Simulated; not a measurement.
# ScSbS3: a trial structure relaxed, part 3 of 3

Aim: relax a trial structure of ScSbS3 and see where it ends.

DFT PBE, scalar-relativistic, plane waves, PAW. The steps go on from the part before.

### Step 4. Relaxation on the finer mesh

The end of the coarse run is made exact in the group found at a tolerance of 0.06 Å and reduced to its primitive cell.

Input file input.yaml:

```yaml
crystal:
  lattice:
    - [4.6414162545, 0.0, 0.0]
    - [0.0, 4.6414162545, 0.0]
    - [0.0, 0.0, 6.4968351473]
  atoms:
    - { symbol: Sc, position: [0.5, 0.5, 0.4545407587] }
    - { symbol: Sb, position: [0.0, 0.0, 0.8311780583] }
    - { symbol: S, position: [0.0, 0.5, 0.6215507465] }
    - { symbol: S, position: [0.5, 0.0, 0.6215507465] }
    - { symbol: S, position: [0.0, 0.0, 0.2074496899] }
basis:
  ecutwfc: 420
kpoints:
  mp_grid: { grid: [8, 8, 6] }
hamiltonian:
  xc: pbe
scf:
  occupations: { method: gaussian, width: 0.02 }
output:
  forces: true
  stress: true
  eigenvalues: true
  write_density: true
  write_potential: true
  elf: true
  volumetric_format: npy
relax:
  adjacent_minimum: "off"
  f_tol: 0.01
  max_steps: 80
  cell: { stress_tol: 0.05 }
```

Started as:

```bash
dft run input.yaml --threads 1 --pin off --max-ram 2560MiB --backend cpu --events-out ev --progress --plain --runs-dir out
```

The log of the run:

```text
Warning: RAYON_NUM_THREADS=1 ignored (pool sized by the plan → 1); use --threads N
Engine: dft, x86_64-unknown-linux-gnu
Pseudopotentials: kind: paw
Pseudopotential: Sc, paw, valence charge 11, recommended cutoff 420 eV (normal), Sc.paw
Pseudopotential: Sb, paw, valence charge 15, recommended cutoff 420 eV (normal), Sb.paw
Pseudopotential: S, paw, valence charge 6, recommended cutoff 420 eV (normal), S.paw
Functional definition: PBE
  parameter kappa = 0.804
  parameter beta = 0.06672455060314922
  exchange = pbe_x(kappa = kappa, mu = beta*pi^2/3)
  correlation = pbe_c(beta = beta)
Crystal: 5 atoms, lattice volume = 139.960 Å³
Basis set: ecut = 420 eV, 2741 PW (Γ), exchange–correlation on 64×64×90 points (8 copies of the dense FFT grid, shifted against one another)
Bands: 27, of which v1, the nominal top of the filled ones, is band 22 counted from 1 (21 counted from 0)
Symmetry: 8 space group operations
Space group: P4mm (ITA 99), of the structure as read, at distance tolerance 5.2e-5 Å
k-points: 60 of 384 (time reversal used)
Non-local potential: Sc, projectors of the file, l = 0: 3, l = 1: 2, l = 2: 3, l = 3: 1
Non-local potential: Sb, projectors of the file, l = 0: 2, l = 1: 2, l = 2: 2, l = 3: 2
Non-local potential: S, projectors of the file, l = 0: 2, l = 1: 2, l = 2: 2
PAW form: soft (Blöchl's): semilocal exchange-correlation on the pseudo side does not see the compensation charge
PAW one-centre angular grid: Sc, 590 points (default); XC on 64 Gauss nodes
PAW one-centre angular grid: Sb, 590 points (default); XC on 64 Gauss nodes
PAW one-centre angular grid: S, 110 points (default); XC on 64 Gauss nodes
Initial density: superposition of atomic densities (neutral atoms: chi_scale 0, normalization atom), corrected by the library's trained network
Initial wavefunctions: pseudopotential atomic-orbital guess
Functional: x = pbe(κ = 0.804, μ = 0.2195149727645171), c = pbe(β = 0.06672455060314922)
SCF iter   1: F=—  HF=-11329.587039 eV  |F-HF|=—  |Δ(HF+E_count)|=         —  Δρ=3.14e-3  dr2=2.17e-2  ethr=1.77e-3  ⟨swp⟩=6.1  Hψ=7500  notcnv=0
preconditioner: auto → Resta (q_TF=auto, 2.250 Å⁻¹)  ε∞=6.0  [insulator: Δε(μ)=0.561 eV  Ē_g=7.173 eV  σ=0.020 eV  W_gap=1.00  n_scr=28 (ndim 8)  ℏωp=16.0 eV  f_vac=0.116  D(μ)=0.00/eV (n_scr^D=0)  ε∞_Penn≈6.0]
SCF iter   2: F=—  HF=-11329.585113 eV  |F-HF|=—  |Δ(HF+E_count)|=   1.93e-3  Δρ=1.64e-3  dr2=5.38e-3  ethr=4.94e-5  ⟨swp⟩=2.0  Hψ=2345  notcnv=0  defer=55
SCF iter   3: F=—  HF=-11329.585908 eV  |F-HF|=—  |Δ(HF+E_count)|=   7.95e-4  Δρ=6.59e-4  dr2=1.02e-3  ethr=1.22e-5  ⟨swp⟩=2.1  Hψ=2336  notcnv=0  defer=60
SCF iter   4: F=—  HF=-11329.586003 eV  |F-HF|=—  |Δ(HF+E_count)|=   9.54e-5  Δρ=3.28e-4  dr2=2.89e-4  ethr=2.32e-6  ⟨swp⟩=2.0  Hψ=2426  notcnv=0  defer=60
SCF iter   5: F=—  HF=-11329.586055 eV  |F-HF|=—  |Δ(HF+E_count)|=   5.14e-5  Δρ=9.51e-5  dr2=2.57e-5  ethr=6.57e-7  ⟨swp⟩=2.0  Hψ=2067  notcnv=0  defer=60
SCF iter   6: F=—  HF=-11329.586376 eV  |F-HF|=—  |Δ(HF+E_count)|=   3.21e-4  Δρ=3.84e-5  dr2=4.37e-6  ethr=5.84e-8  ⟨swp⟩=2.0  Hψ=2111  notcnv=0  defer=60
SCF iter   7: F=—  HF=-11329.586388 eV  |F-HF|=—  |Δ(HF+E_count)|=   1.18e-5  Δρ=1.16e-5  dr2=5.88e-7  ethr=9.92e-9  ⟨swp⟩=2.0  Hψ=2178  notcnv=0  defer=60
SCF iter   8: F=—  HF=-11329.586389 eV  |F-HF|=—  |Δ(HF+E_count)|=   1.35e-6  Δρ=7.19e-6  dr2=1.73e-7  ethr=1.34e-9  ⟨swp⟩=2.0  Hψ=2233  notcnv=0  defer=60
SCF iter   9: F=-11329.586389 eV  HF=-11329.586389 eV  |F-HF|=1.18e-8  |Δ(HF+E_count)|=   1.29e-7  Δρ=2.13e-6  dr2=1.40e-8  ethr=2.27e-10  ⟨swp⟩=13.2  Hψ=11666  notcnv=0
SCF 1 converged in 9 iterations: F = -11329.586389 eV  dr2 = 1.40e-8
relax step   1: F+E_penalty+E_count = -11329.58638902 eV  Δ(F+E_penalty+E_count) = +0.000e0 eV  max|allowed force component| = 8.992e-3 eV/Å  Δτ_max = 0.0000 Å  P = -0.038 GPa  Ω = 139.960 Å³  (9 SCF iters, dr2 threshold 1.00e-7 eV, accepted)
Crystal: 5 atoms, lattice volume = 139.698 Å³
Basis set: ecut = 420 eV, 2725 PW (Γ), exchange–correlation on 64×64×90 points (8 copies of the dense FFT grid, shifted against one another)
Initial density: handed on by an earlier stage of this run
Initial wavefunctions: those handed on with the density
iter 1 solved again at ethr=5.35e-7 eV; its pass at ethr=3.10e-3 eV (dr2=2.35e-4 eV) is discarded
SCF iter   1: F=—  HF=-11329.586326 eV  |F-HF|=—  |Δ(HF+E_count)|=         —  Δρ=2.86e-4  dr2=2.18e-4  ethr=5.35e-7  ⟨swp⟩=2.0  Hψ=8914  notcnv=0
preconditioner: auto → Resta (q_TF=auto, 2.250 Å⁻¹)  ε∞=6.0  [insulator: Δε(μ)=0.568 eV  Ē_g=7.179 eV  σ=0.020 eV  W_gap=1.00  n_scr=28 (ndim 8)  ℏωp=16.0 eV  f_vac=0.118  D(μ)=0.00/eV (n_scr^D=0)  ε∞_Penn≈6.0]
SCF iter   2: F=—  HF=-11329.586293 eV  |F-HF|=—  |Δ(HF+E_count)|=   3.31e-5  Δρ=1.60e-4  dr2=2.74e-5  ethr=4.96e-7  ⟨swp⟩=2.0  Hψ=2087  notcnv=0
SCF iter   3: F=—  HF=-11329.586569 eV  |F-HF|=—  |Δ(HF+E_count)|=   2.76e-4  Δρ=6.84e-5  dr2=1.09e-5  ethr=6.23e-8  ⟨swp⟩=2.0  Hψ=2917  notcnv=0
SCF iter   4: F=—  HF=-11329.586572 eV  |F-HF|=—  |Δ(HF+E_count)|=   2.60e-6  Δρ=1.78e-5  dr2=8.01e-7  ethr=2.48e-8  ⟨swp⟩=2.0  Hψ=2030  notcnv=0
SCF iter   5: F=—  HF=-11329.586572 eV  |F-HF|=—  |Δ(HF+E_count)|=   2.98e-7  Δρ=5.64e-6  dr2=1.13e-7  ethr=1.82e-9  ⟨swp⟩=2.3  Hψ=2212  notcnv=0
SCF iter   6: F=—  HF=-11329.586572 eV  |F-HF|=—  |Δ(HF+E_count)|=   1.29e-7  Δρ=2.51e-6  dr2=2.27e-8  ethr=2.58e-10  ⟨swp⟩=2.0  Hψ=2218  notcnv=0
SCF iter   7: F=-11329.586572 eV  HF=-11329.586572 eV  |F-HF|=6.85e-9  |Δ(HF+E_count)|=   2.09e-8  Δρ=1.02e-6  dr2=2.65e-9  ethr=3.04e-11  ⟨swp⟩=8.0  Hψ=9359  notcnv=0
SCF 2 converged in 7 iterations: F = -11329.586572 eV  dr2 = 2.65e-9
relax step   2: F+E_penalty+E_count = -11329.58657201 eV  Δ(F+E_penalty+E_count) = -1.830e-4 eV  max|allowed force component| = 1.924e-2 eV/Å  Δτ_max = 0.0045 Å  P = +0.010 GPa  Ω = 139.698 Å³  energy of the carried Pulay correction = +2.716e-5 eV  (7 SCF iters, dr2 threshold 1.34e-8 eV, accepted)
Crystal: 5 atoms, lattice volume = 139.588 Å³
iter 1 solved again at ethr=1.64e-7 eV; its pass at ethr=3.10e-3 eV (dr2=7.20e-5 eV) is discarded
SCF iter   1: F=—  HF=-11329.586367 eV  |F-HF|=—  |Δ(HF+E_count)|=         —  Δρ=1.51e-4  dr2=6.81e-5  ethr=1.64e-7  ⟨swp⟩=2.1  Hψ=8809  notcnv=0
preconditioner: auto → Resta (q_TF=auto, 2.251 Å⁻¹)  ε∞=6.0  [insulator: Δε(μ)=0.580 eV  Ē_g=7.184 eV  σ=0.020 eV  W_gap=1.00  n_scr=28 (ndim 8)  ℏωp=16.0 eV  f_vac=0.118  D(μ)=0.00/eV (n_scr^D=0)  ε∞_Penn≈6.0]
SCF iter   2: F=—  HF=-11329.586636 eV  |F-HF|=—  |Δ(HF+E_count)|=   2.69e-4  Δρ=8.24e-5  dr2=9.16e-6  ethr=1.55e-7  ⟨swp⟩=2.0  Hψ=2056  notcnv=0
SCF iter   3: F=—  HF=-11329.586639 eV  |F-HF|=—  |Δ(HF+E_count)|=   2.42e-6  Δρ=3.59e-5  dr2=3.90e-6  ethr=2.08e-8  ⟨swp⟩=2.0  Hψ=2922  notcnv=0
SCF iter   4: F=—  HF=-11329.586638 eV  |F-HF|=—  |Δ(HF+E_count)|=   5.10e-7  Δρ=9.88e-6  dr2=2.68e-7  ethr=8.85e-9  ⟨swp⟩=2.0  Hψ=2051  notcnv=0
SCF iter   5: F=—  HF=-11329.586638 eV  |F-HF|=—  |Δ(HF+E_count)|=   3.71e-8  Δρ=4.34e-6  dr2=4.62e-8  ethr=6.10e-10  ⟨swp⟩=2.1  Hψ=2127  notcnv=0
SCF iter   6: F=-11329.586638 eV  HF=-11329.586638 eV  |F-HF|=6.12e-9  |Δ(HF+E_count)|=   2.73e-8  Δρ=1.52e-6  dr2=6.28e-9  ethr=5.26e-11  ⟨swp⟩=8.1  Hψ=9608  notcnv=0
SCF 3 converged in 6 iterations: F = -11329.586638 eV  dr2 = 6.28e-9
relax step   3: F+E_penalty+E_count = -11329.58663820 eV  Δ(F+E_penalty+E_count) = -6.618e-5 eV  max|allowed force component| = 1.177e-2 eV/Å  Δτ_max = 0.0019 Å  P = +0.017 GPa  Ω = 139.588 Å³  energy of the carried Pulay correction = +3.855e-5 eV  (6 SCF iters, dr2 threshold 2.31e-8 eV, accepted)
Crystal: 5 atoms, lattice volume = 139.553 Å³
iter 1 solved again at ethr=8.52e-8 eV; its pass at ethr=3.10e-3 eV (dr2=3.75e-5 eV) is discarded
SCF iter   1: F=—  HF=-11329.586390 eV  |F-HF|=—  |Δ(HF+E_count)|=         —  Δρ=1.17e-4  dr2=3.69e-5  ethr=8.52e-8  ⟨swp⟩=2.0  Hψ=8790  notcnv=0
preconditioner: auto → Resta (q_TF=auto, 2.251 Å⁻¹)  ε∞=6.0  [insulator: Δε(μ)=0.582 eV  Ē_g=7.185 eV  σ=0.020 eV  W_gap=1.00  n_scr=28 (ndim 8)  ℏωp=16.0 eV  f_vac=0.118  D(μ)=0.00/eV (n_scr^D=0)  ε∞_Penn≈6.0]
SCF iter   2: F=—  HF=-11329.586659 eV  |F-HF|=—  |Δ(HF+E_count)|=   2.69e-4  Δρ=5.69e-5  dr2=6.16e-6  ethr=8.39e-8  ⟨swp⟩=2.1  Hψ=2007  notcnv=0
SCF iter   3: F=—  HF=-11329.586657 eV  |F-HF|=—  |Δ(HF+E_count)|=   1.32e-6  Δρ=2.20e-5  dr2=2.03e-6  ethr=1.40e-8  ⟨swp⟩=2.1  Hψ=2512  notcnv=0
SCF iter   4: F=—  HF=-11329.586657 eV  |F-HF|=—  |Δ(HF+E_count)|=   3.46e-7  Δρ=8.88e-6  dr2=2.34e-7  ethr=4.62e-9  ⟨swp⟩=2.0  Hψ=2119  notcnv=0
SCF iter   5: F=—  HF=-11329.586657 eV  |F-HF|=—  |Δ(HF+E_count)|=   3.69e-8  Δρ=4.05e-6  dr2=3.33e-8  ethr=5.32e-10  ⟨swp⟩=2.2  Hψ=2320  notcnv=0
SCF iter   6: F=-11329.586657 eV  HF=-11329.586657 eV  |F-HF|=2.56e-9  |Δ(HF+E_count)|=   5.17e-9  Δρ=1.12e-6  dr2=3.35e-9  ethr=1.97e-11  ⟨swp⟩=7.7  Hψ=9125  notcnv=0
SCF 4 converged in 6 iterations: F = -11329.586657 eV  dr2 = 3.35e-9
relax step   4: F+E_penalty+E_count = -11329.58665702 eV  Δ(F+E_penalty+E_count) = -1.883e-5 eV  max|allowed force component| = 1.822e-3 eV/Å  Δτ_max = 0.0019 Å  P = -0.004 GPa  Ω = 139.553 Å³  energy of the carried Pulay correction = +4.216e-5 eV  (6 SCF iters, dr2 threshold 8.65e-9 eV, accepted)
Initial wavefunctions: pseudopotential atomic-orbital guess (no wavefunctions were taken with the density)
iter 1 solved again at ethr=1.21e-7 eV; its pass at ethr=3.10e-3 eV (dr2=5.32e-5 eV) is discarded
SCF iter   1: F=—  HF=-11329.586345 eV  |F-HF|=—  |Δ(HF+E_count)|=         —  Δρ=3.82e-6  dr2=6.32e-9  ethr=1.21e-7  ⟨swp⟩=3.4  Hψ=12113  notcnv=0
eigensolver tolerance schedule: the retry pair's looser diagonalisation over-reported the residual by 8406.04 of it (diagonalisation noise at 0.49 of the residual, at the tolerance the schedule requests for it); recorded, not acted on — ethr = c·dr2/N_el stays at c = 1.0e-1
preconditioner: auto → Resta (q_TF=auto, 2.251 Å⁻¹)  ε∞=6.0  [insulator: Δε(μ)=0.583 eV  Ē_g=7.186 eV  σ=0.020 eV  W_gap=1.00  n_scr=28 (ndim 8)  ℏωp=16.0 eV  f_vac=0.118  D(μ)=0.00/eV (n_scr^D=0)  ε∞_Penn≈6.0]
SCF iter   2: F=—  HF=-11329.586621 eV  |F-HF|=—  |Δ(HF+E_count)|=   2.76e-4  Δρ=2.12e-6  dr2=2.93e-9  ethr=1.44e-11  ⟨swp⟩=3.6  Hψ=3923  notcnv=0
SCF iter   3: F=—  HF=-11329.586621 eV  |F-HF|=—  |Δ(HF+E_count)|=   2.11e-8  Δρ=9.32e-7  dr2=1.10e-9  ethr=6.65e-12  ⟨swp⟩=2.8  Hψ=2908  notcnv=0
SCF iter   4: F=—  HF=-11329.586621 eV  |F-HF|=—  |Δ(HF+E_count)|=   4.35e-9  Δρ=4.30e-7  dr2=5.11e-10  ethr=2.49e-12  ⟨swp⟩=2.0  Hψ=2555  notcnv=0
SCF iter   5: F=—  HF=-11329.586621 eV  |F-HF|=—  |Δ(HF+E_count)|=  3.86e-10  Δρ=2.41e-7  dr2=1.26e-10  ethr=1.16e-12  ⟨swp⟩=2.0  Hψ=2155  notcnv=0
SCF iter   6: F=-11329.586621 eV  HF=-11329.586621 eV  |F-HF|=7.28e-12  |Δ(HF+E_count)|=  5.09e-11  Δρ=1.08e-7  dr2=1.63e-11  ethr=1.00e-12  ⟨swp⟩=6.0  Hψ=7185  notcnv=0
SCF 5 converged in 6 iterations: F = -11329.586621 eV  dr2 = 1.63e-11
relax step   5: F+E_penalty+E_count = -11329.58662054 eV  Δ(F+E_penalty+E_count) = +3.648e-5 eV  max|allowed force component| = 1.856e-3 eV/Å  Δτ_max = 0.0000 Å  P = -0.004 GPa  Ω = 139.553 Å³  stress off target by 4.40e-3 GPa  SCF on the basis re-selected at this cell (its energy is not comparable with the rows above)  (6 SCF iters)
basis re-selected at this cell: Δ(F+E_penalty+E_count) = +3.648e-5 eV, ΔP = +0.000 GPa vs the last step (what re-selecting the basis moved, of the pressure what is left beyond the Pulay correction that the steps carried, after the strain that the cell walked since its last selection, with what the two solves' SCF thresholds leave and, on support functions, any second-order correction that the steps lacked; it is no measure of the basis error at this ecutwfc). This SCF's stress stands 4.40e-3 GPa from its target on what of the cell is left free (relax.cell.stress_tol is 5.00e-2 GPa) and its largest allowed force component is 1.86e-3 eV/Å (relax.f_tol is 1.00e-2 eV/Å): within both
SCF converged after 6 iterations
Free energy (F): -11329.586621 eV
Harris-Foulkes:  -11329.586621 eV  (|F-HF|=7.28e-12)
Internal energy: -11329.586621 eV  (E = F + TS)
E sigma→0 (E₀):  -11329.586621 eV
Fermi energy:    6.283627 eV
--- Per-component energies (eV) ---
  E_band       = -463.476328
  E_kinetic    = 786.154278
  E_local      = -3765.762558  (includes V_loc(G=0)·N_el)
  E_nonlocal   = 528.671180
  E_hartree    = 1548.201897
  E_xc         = -534.024178
  E_vxc        = -487.315201  (∫ρ·V_xc dr)
  E_paw        = -7329.582722  (= ΣΔE_a)
  E_vpaw       = -621.627968  (= ΣTr[D̂ρ^β])
  E_aug_tail   = 0.000013  (compensation charges beyond the density's cutoff)
  E_ewald      = -2563.244531
  E_smearing   = -0.000000  (= −TS)
  E_closure    = 0.000000  (closes the sum)
  Σ components = -11329.586621   (vs F -11329.586621, Δ=0.00e0)
--- Forces (eV/Å), atoms counted from 1 ---
  atom   1  Sc    -0.00000000    -0.00000000     0.00185548
  atom   2  Sb     0.00000000     0.00000000    -0.00071561
  atom   3  S      0.00000000     0.00000000    -0.00086092
  atom   4  S     -0.00000000    -0.00000000    -0.00086092
  atom   5  S      0.00000000    -0.00000000     0.00057793
  max |Σ_I F_I| component: 4.04e-6 eV/Å
--- Stress (GPa, compression-positive) ---
       -0.004404      -0.000000      -0.000000
       -0.000000      -0.004404       0.000000
       -0.000000       0.000000      -0.004344
  P = ⅓ Tr σ = -0.0044 GPa (-0.044 kbar)
--- Band table (eV; the first three rows and the last of 60) ---
  k-point 0: bands = ["-44.8080", "-23.7938", "-23.7929", "-23.7323", "-23.7323", "-23.7321", "-23.5424", "-23.3450", "-23.3450", "-8.5123", "-6.2363", "-6.1724", "-2.6284", "0.5350", "0.5350", "2.9624", "3.0077", "3.3442", "3.5443", "3.5443", "4.5434", "4.5434", "6.7163", "6.7382", "7.4955", "7.4955", "7.8394"]
  k-point 1: bands = ["-44.8080", "-23.7938", "-23.7929", "-23.7323", "-23.7323", "-23.7321", "-23.5424", "-23.3450", "-23.3450", "-8.4919", "-6.2473", "-6.2361", "-2.4885", "0.5442", "0.5442", "2.3953", "2.9991", "3.5675", "3.5675", "3.8708", "4.4204", "4.4204", "6.7175", "6.8092", "7.6506", "7.6506", "7.8920"]
  k-point 2: bands = ["-44.8080", "-23.7938", "-23.7929", "-23.7323", "-23.7323", "-23.7321", "-23.5424", "-23.3450", "-23.3450", "-8.4486", "-6.3912", "-6.2357", "-2.1958", "0.5630", "0.5630", "1.7932", "2.9821", "3.6367", "3.6367", "4.1748", "4.1748", "4.3956", "6.7198", "6.9260", "7.8747", "7.8747", "7.9126"]
  k-point 59: bands = ["-44.8076", "-23.7947", "-23.7884", "-23.7336", "-23.7336", "-23.7309", "-23.5398", "-23.3552", "-23.3552", "-7.0135", "-7.0135", "-6.3868", "-4.0688", "0.5991", "1.6176", "1.6176", "1.7295", "3.6374", "4.0661", "4.2652", "4.2652", "5.0060", "6.6954", "6.8378", "6.8378", "7.8953", "7.9789"]
--- Relaxed structure (4 steps of the walk, 4 accepted, 1 SCFs on fresh bases) ---
  F+E_penalty+E_count = -11329.58662054 eV   max|allowed force component| = 1.856e-3 eV/Å   (the final SCF, on the basis selected at the relaxed cell)
  cell:  # Å, volume = 139.5530 Å³
    - [4.629776798862407, 0.0, -1.5495272531336566e-32]
    - [0.0, 4.629776798862407, 0.0]
    - [-2.1689550274870662e-32, 0.0, 6.510571912776518]
  atoms:
    - { symbol: Sc, position: [0.5, 0.5, 0.45326485686588014] }
    - { symbol: Sb, position: [-4.2490312329571076e-33, 0.0, 0.8317983744707593] }
    - { symbol: S, position: [-6.240764623405752e-33, 0.5, 0.6216236737850915] }
    - { symbol: S, position: [0.5, 0.0, 0.6216236737850915] }
    - { symbol: S, position: [3.71790232883747e-33, 0.0, 0.20795942099317746] }
```

Run time: 3.4 min. Hardware: 1 thread of Intel Xeon at 2.50GHz (Skylake/Cascade Lake), shared host; peak memory 0.52 GiB.

The steps of the relaxation:

| step | E - E(step 1) (eV/cell) | largest force component (eV/Å) | pressure (GPa) | volume (Å³) |
| --- | --- | --- | --- | --- |
| 1 | 0.0000 | 0.0090 | -0.04 | 139.96 |
| 2 | -0.0002 | 0.0192 | 0.01 | 139.70 |
| 3 | -0.0002 | 0.0118 | 0.02 | 139.59 |
| 4 | -0.0003 | 0.0018 | 0.00 | 139.55 |
| 5 | -0.0002 | 0.0019 | 0.00 | 139.55 |

Step 1 is the start. Step 5 repeats the geometry before it on a plane-wave basis chosen anew for that cell, so its energy need not be comparable with the rows above.

|  | before | after | change |
| --- | --- | --- | --- |
| a (Å) | 4.641 | 4.630 | -0.3 % |
| b (Å) | 4.641 | 4.630 | -0.3 % |
| c (Å) | 6.497 | 6.511 | +0.2 % |
| volume (Å³/atom) | 27.99 | 27.91 | -0.3 % |
| shortest distance (Å) | 2.445 | 2.449 | +0.2 % |
| space group (0.01 Å) | P4mm | P4mm | same |

Forces and stress were held to the start's 8 operations: a distortion of lower symmetry was not tested.

Density in a lattice plane of the grid's cell (edges 4.63 and 6.51 Å, at 0.000 of the third edge), which holds Sb and S.

Ten even steps from ' ' (0.01 e/Å³) to '@' (21.07 e/Å³):
```
                                    
--::..                          ..::
@@**::                          ::**
%%++::                          ::++
::..                              ..
                                    
                                    
                                    
                                    
                                    
                                    
                                    
                                    
                                    
                                    
                                    
                                    
                                    
                                    
                                    
```
Columns run along the first of these edges and rows up along the second, over one cell in 18 and 20 even steps from the bottom left corner. Atoms in the plane (fractional): Sb at (1.00, 0.83), S at (0.50, 0.62), S at (0.00, 0.21).

ELF in the same plane.

Ten even steps from ' ' (0.00) to '@' (0.88):
```
::----------..          ..----------
  ..::======::..........::======::..
    ..--====----==++==----====--..  
    ..--====++##%%%%%%##++====--..  
....--====**%%@@@@@@@@@@%%**====--..
========++##@@@@%%##%%@@@@##++======
====----++%%@@##--  --##@@%%++----==
::....::++%%@@##::  ::##@@%%++::....
      ..==##@@%%##**##%%@@##==..    
        ::++%%@@@@@@@@@@%%++::      
......    ::++##%%%%%%##++::    ....
##**++--..  ..--==++==--..  ..--++**
@@@@%%##++::    ......    ::++##%%@@
%%@@@@@@%%**::          ::**%%@@@@@@
..==%%@@@@%%++..      ..++%%@@@@%%==
  ..##@@@@%%**::      ::**%%@@@@##..
::++%%@@@@%%++::      ::++%%@@@@%%++
%%%%%%%%##**==..      ..==**##%%%%%%
######**++--::          ::--++**####
========--::..          ..::--======
```
Columns run along the first of these edges and rows up along the second, over one cell in 18 and 20 even steps from the bottom left corner. Atoms in the plane (fractional): Sb at (1.00, 0.83), S at (0.50, 0.62), S at (0.00, 0.21).

Both are smooth fields of the valence electrons: close to the nuclei they are not physical.

Outside the cores ELF peaks at 0.90 on the S–Sc line, 0.8 Å from S; 0.89 beside S, off the lines to its neighbours, 0.8 Å from S; 0.87 in the shell around S, 0.8 Å from S.

### Step 5. The same system, input altered

Input file input.yaml:

```yaml
crystal:
  lattice:
    - [4.6297767989, 0.0, 0.0]
    - [0.0, 4.6297767989, 0.0]
    - [0.0, 0.0, 6.5105719128]
  atoms:
    - { symbol: Sc, position: [0.5, 0.5, 0.4532648569] }
    - { symbol: Sb, position: [0.0, 0.0, 0.8317983745] }
    - { symbol: S, position: [0.0, 0.5, 0.6216236738] }
    - { symbol: S, position: [0.5, 0.0, 0.6216236738] }
    - { symbol: S, position: [0.0, 0.0, 0.207959421] }
basis:
  ecutwfc: 420
kpoints:
  mp_grid: { grid: [8, 8, 6] }
hamiltonian:
  xc: pbe
scf:
  occupations: { method: gaussian, width: 0.02 }
  max_iter: 80
output:
  forces: true
  eigenvalues: true
  stress: true
accuracy: "yes please"
```

Started as:

```bash
dft run input.yaml --threads 1 --pin off --max-ram 2560MiB --backend cpu --events-out ev --progress --plain --runs-dir out
```

The log of the run:

```text
Error: YAML parse error: error: line 25 column 1: unknown variant `yes please`, expected one of low, medium, high
  --> <input>:25:1
   |
23 |   eigenvalues: true
24 |   stress: true
25 | accuracy: "yes please"
   | ^ unknown variant `yes please`, expected one of low, medium, high
```

Wall time 0.06 s (1 thread of Intel Xeon at 2.50GHz (Skylake/Cascade Lake), shared host); peak memory 0.027 GiB.

### Step 6. Reading the log

The run ended at the input check. Its message: «line 25 column 1: unknown variant `yes please`, expected one of low, medium, high»

The suspect setting: accuracy is yes please. A value is not one that its key takes.

Remedy: delete accuracy (the default then holds).

### Step 7. Outcome

What follows sums up all 3 parts. Changes of volume or cell count from the first structure of part 1.

| quantity | value |
| --- | --- |
| symmetry at the end (tolerance 0.02 Å) | space group P4mm (No. 99) |
| conventional cell | a = 4.630 Å, b = 4.630 Å, c = 6.511 Å, α = 90.00°, β = 90.00°, γ = 90.00° |
| volume | 27.91 Å³/atom |
| energy over the elements | -0.62 eV/atom |
| gap on the mesh | 0.58 eV |

The space group P4mm (No. 99) is kept, and the volume per atom grows by 38.1 % from the first guess. It lies below the elements, which doesn't yet make it stable: competing phases were not computed in this session. No finished test with a distortion of lower symmetry is shown, so the end may be a saddle point. These runs have no spin-orbit coupling; with Sb it would split and shift bands.
